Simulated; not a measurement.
# Hf: stress in a strained cell, part 2 of 2

Hf is deformed so: equal xx and yy strain of -1 %. What stress and forces result, by LAPW, PAW and all-electron datasets made for the crystal?

DFT PBE; a database cell (COD). «Crystal datasets» are all-electron PAW datasets made for this crystal. Earlier steps stand in the parts before.

## (5) Datasets made for this crystal

input.yaml reads:

```yaml
crystal:
  lattice:
    - [0.0, 2.1978, 2.22]
    - [2.1978, 0.0, 2.22]
    - [2.1978, 2.1978, 0.0]
  atoms:
    - { symbol: Hf, position: [0.0, 0.0, 0.0] }
kpoints:
  mp_grid: { grid: [13, 13, 13] }
scf:
  occupations: { method: fermi_dirac, width: 0.03 }
hamiltonian:
  xc: pbe
  pseudopotentials: { kind: all_electron, datasets: crystal }
output:
  forces: true
  stress: true
  eigenvalues: true
  efg: { contact_densities: true }
```

On the command line:

```
$ dft run input.yaml --threads 1 --pin off --max-ram 3072MiB --backend cpu --events-out ev --progress --plain --runs-dir out
```

Output:

```text
hamiltonian.pseudopotentials.datasets: crystal makes datasets for this crystal and solves the spheres of its atoms anew in each pass: cutoff 400.0 eV, the density's 1600.0 eV; for an error of 0.50 meV an atom under PBE, 0.5 meV for the cell; an energy difference from a run of another recipe may be off by several times the error for the cell, under r2SCAN by more, where some 0.1 meV an atom stays at smaller errors; Hf in spheres of 1.376 Å, 26 of its electrons in bands
band count auto-derived: 18 (N_el = 26.0; filled up to band 13; 17 by the electrons, moments and atoms)
Hf: output.efg is read without spin–orbit coupling, which moves field gradients at and beside such atoms by some per cent and up to a factor of two; PAW files take it under magnetization.noncollinear and magnetization.spin_orbit
Engine: dft
Pseudopotentials: kind: all_electron
Pseudopotential: Hf, paw, valence charge 26, recommended cutoff 400 eV (normal), Koelling and Harmon's equation, gaussian nucleus
Functional definition: PBE
  parameter kappa = 0.804
  parameter beta = 0.06672455060314922
  exchange = pbe_x(kappa = kappa, mu = beta*pi^2/3)
  correlation = pbe_c(beta = beta)
Crystal: 1 atoms, lattice volume = 21.447 Å³
Basis set: ecut = 400 eV, 395 PW (Γ), exchange–correlation on 48×48×48 points (8 copies of the dense FFT grid, shifted against one another)
Bands: 18, of which v1, the nominal top of the filled ones, is band 13 counted from 1 (12 counted from 0)
Symmetry: 16 space group operations
Space group: I4/mmm (ITA 139), of the structure as read, at distance tolerance 2.8e-5 Å
k-points: 196 of 2197
Non-local potential: Hf, projectors of the file, l = 0: 2, l = 1: 2, l = 2: 1, l = 3: 2
PAW form: soft (Blöchl's): semilocal exchange-correlation on the pseudo side does not see the compensation charge
PAW one-centre angular grid: Hf, 590 points (default); XC on its mesh's 1825 points in the sphere
Initial density: superposition of atomic densities (neutral atoms: chi_scale 0, normalization atom)
Initial wavefunctions: pseudopotential atomic-orbital guess
Functional: x = pbe(κ = 0.804, μ = 0.2195149727645171), c = pbe(β = 0.06672455060314922)
iter 1 solved again at ethr=1.12e-3 eV; its pass at ethr=1.00e-1 eV (dr2=2.91e-1 eV) is discarded
SCF iter   1: F=—  HF=-410250.237901 eV  |F-HF|=—  |Δ(HF+E_count)|=         —  Δρ=3.26e-2  dr2=2.75e-1  ethr=1.12e-3  ⟨swp⟩=2.3  Hψ=17466  notcnv=0
preconditioner: auto → none  [metal: Δε(μ)=0.005 eV  Ē_g=19.663 eV  σ=0.030 eV  W_gap=0.04  n_scr=8 (ndim 8)  ℏωp=39.3 eV  f_vac=0.000  D(μ)=1.47/eV (n_scr^D=14)  sad-step TF]
SCF iter   2: F=—  HF=-410250.192301 eV  |F-HF|=—  |Δ(HF+E_count)|=   4.56e-2  Δρ=2.22e-2  dr2=1.30e-1  ethr=1.06e-3  ⟨swp⟩=2.0  Hψ=7056  notcnv=0
iter 3 solved again at ethr=1.77e-5 eV; its pass at ethr=5.01e-4 eV (dr2=4.60e-3 eV) is discarded
SCF iter   3: F=—  HF=-410250.154556 eV  |F-HF|=—  |Δ(HF+E_count)|=   3.77e-2  Δρ=5.36e-3  dr2=4.61e-3  ethr=1.77e-5  ⟨swp⟩=2.0  Hψ=16729  notcnv=0
SCF iter   4: F=—  HF=-410250.156711 eV  |F-HF|=—  |Δ(HF+E_count)|=   2.16e-3  Δρ=8.48e-4  dr2=7.48e-5  ethr=1.77e-5  ⟨swp⟩=3.0  Hψ=9071  notcnv=0
SCF iter   5: F=—  HF=-410250.157591 eV  |F-HF|=—  |Δ(HF+E_count)|=   8.81e-4  Δρ=4.11e-4  dr2=1.63e-5  ethr=2.88e-7  ⟨swp⟩=3.0  Hψ=8420  notcnv=0
SCF iter   6: F=—  HF=-410250.157601 eV  |F-HF|=—  |Δ(HF+E_count)|=   9.13e-6  Δρ=1.37e-4  dr2=3.61e-6  ethr=6.28e-8  ⟨swp⟩=3.0  Hψ=8472  notcnv=0
SCF iter   7: F=—  HF=-410250.157547 eV  |F-HF|=—  |Δ(HF+E_count)|=   5.32e-5  Δρ=1.06e-5  dr2=1.08e-8  ethr=1.39e-8  ⟨swp⟩=3.0  Hψ=8564  notcnv=0
SCF iter   8: F=-410250.157547 eV  HF=-410250.157547 eV  |F-HF|=4.66e-10  |Δ(HF+E_count)|=   9.41e-8  Δρ=1.68e-6  dr2=2.46e-10  ethr=4.16e-11  ⟨swp⟩=3.0  Hψ=8571  notcnv=0
SCF 1 converged in 8 iterations: F = -410250.157547 eV  dr2 = 2.46e-10
  Residual-converged pass: ⟨swp⟩=1.7  Hψ=3722  notcnv=0  max |occ|·‖R‖ = 3.7e-6 eV (tolerance 3.7e-6 eV)  dr2=2.47e-10  dr2_onsite=1.23e-9  max |Δocc| = 5.9e-12
SCF converged after 8 iterations
Free energy (F): -410250.157547 eV
Harris-Foulkes:  -410250.157547 eV  (|F-HF|=4.66e-10)
Internal energy: -410250.153265 eV  (E = F + TS)
E sigma→0 (E₀):  -410250.155406 eV
Entropy (-TS):   -0.004282 eV (-4.282 meV/atom)
Past the cutoff: the bands carry plane waves up to 1.75 times it, of which those up to 1.5 times it add -0.000588 eV an atom, each by itself; the spheres take 0.000399 eV an atom off the energy for waves past 1.75 times it
By the cutoff:   a pressure is off by up to 0.008 GPa (1.2 times the spheres' own share and the shells' term, over an atom's volume, and 0.004 GPa: a bound that held against runs at twice the plane waves)
Past the cutoffs: a stress includes 0.0007 GPa for waves and charges beyond them, in addition to the slope of what the spheres take
In the spheres:  the bands' charges fall short by 2.6e-6 e at most (sound up to 1e-3)
Fermi energy:    20.987405 eV
--- Per-component energies (eV) ---
  The terms above E_closure are by the made datasets' own strengths, without shells solved beside the bands.
--- Forces (eV/Å), atoms counted from 1 ---
  atom   1  Hf     0.00000000     0.00000000     0.00000000
  max |Σ_I F_I| component: 3.70e-32 eV/Å
--- Stress (GPa, compression-positive) ---
        5.804237       0.000000       0.000000
        0.000000       5.804237       0.000000
        0.000000       0.000000       5.430434
  P = ⅓ Tr σ = 5.6796 GPa (56.796 kbar)
--- PAW observables at the nuclei: V_zz in 10²¹ V/m², potentials from the cell's mean, atoms counted from 1 ---
  atom   1  Hf V_zz =    -1.108290   η = 0.0000   by run symmetry: allowed
            electrostatic potential = -14184.593942 V   contact ρ = 7525284.005662 e/Å³
--- Band table (eV; the first three rows and the last of 196) ---
  k-point 0: bands = ["-40.6260", "-8.8574", "-8.8574", "-8.8574", "9.4132", "9.4401", "9.4411", "9.4411", "9.5223", "9.5229", "9.5229", "13.6530", "22.3257", "22.4462", "22.4462", "25.2610"]
  k-point 1: bands = ["-40.6217", "-8.9149", "-8.8650", "-8.8642", "9.4165", "9.4399", "9.4431", "9.4437", "9.5178", "9.5181", "9.5229", "13.8696", "22.1818", "22.4787", "22.5515", "25.1533"]
  k-point 2: bands = ["-40.6098", "-9.0715", "-8.8859", "-8.8830", "9.4239", "9.4399", "9.4500", "9.4508", "9.5055", "9.5056", "9.5234", "14.4816", "21.6911", "22.6913", "22.7830", "24.9928"]
  k-point 195: bands = ["-40.5276", "-9.7166", "-9.2092", "-9.1760", "9.4446", "9.4606", "9.4647", "9.4724", "9.4813", "9.4838", "9.5042", "17.6726", "18.8203", "23.3574", "27.1624", "28.1478"]
```

Run time: 9.8 s. Hardware: 1 thread of Intel Xeon 6975P-C (Granite Rapids), shared host; peak memory 0.59 GiB.

In short: pressure 5.68 GPa; no gap; Vzz Hf -1.11 (η = 0.00) (10²¹ V/m²).

## (6) Stress and forces compared

Stress (GPa, compression positive):

```csv
method,xx,yy,zz,yz,xz,xy
LAPW,5.81,5.81,5.43,0.00,0.00,0.00
PAW,5.78,5.78,5.41,0.00,0.00,0.00
crystal datasets,5.80,5.80,5.43,0.00,0.00,0.00
```

| method | pressure (GPa) | Vzz Hf (10²¹ V/m²) | SCF cycles, all passes |
| --- | --- | --- | --- |
| LAPW | 5.68 | – | 8 |
| PAW | 5.66 | -1.12 | 6 |
| crystal datasets | 5.68 | -1.11 | 8 |

## (7) Outcome

This closing draws on all 2 parts.

| quantity | value |
| --- | --- |
| pressure | LAPW 5.68, PAW 5.66, crystal datasets 5.68 GPa |
| largest shear or deviatoric stress (LAPW) | 0.25 GPa |

**Reading.** The largest part of the stress beyond the pressure is 0.25 GPa in size, in the zz component. No run of the undeformed cell stands beside it, so the pressure holds what the given cell had before the change. PAW: stress within 0.03 GPa of LAPW. Crystal datasets: stress within 0.01 GPa of LAPW. Spin-orbit coupling is left out, though the cell holds Hf; in elements this heavy it can shift bands and gaps by tenths of an eV.
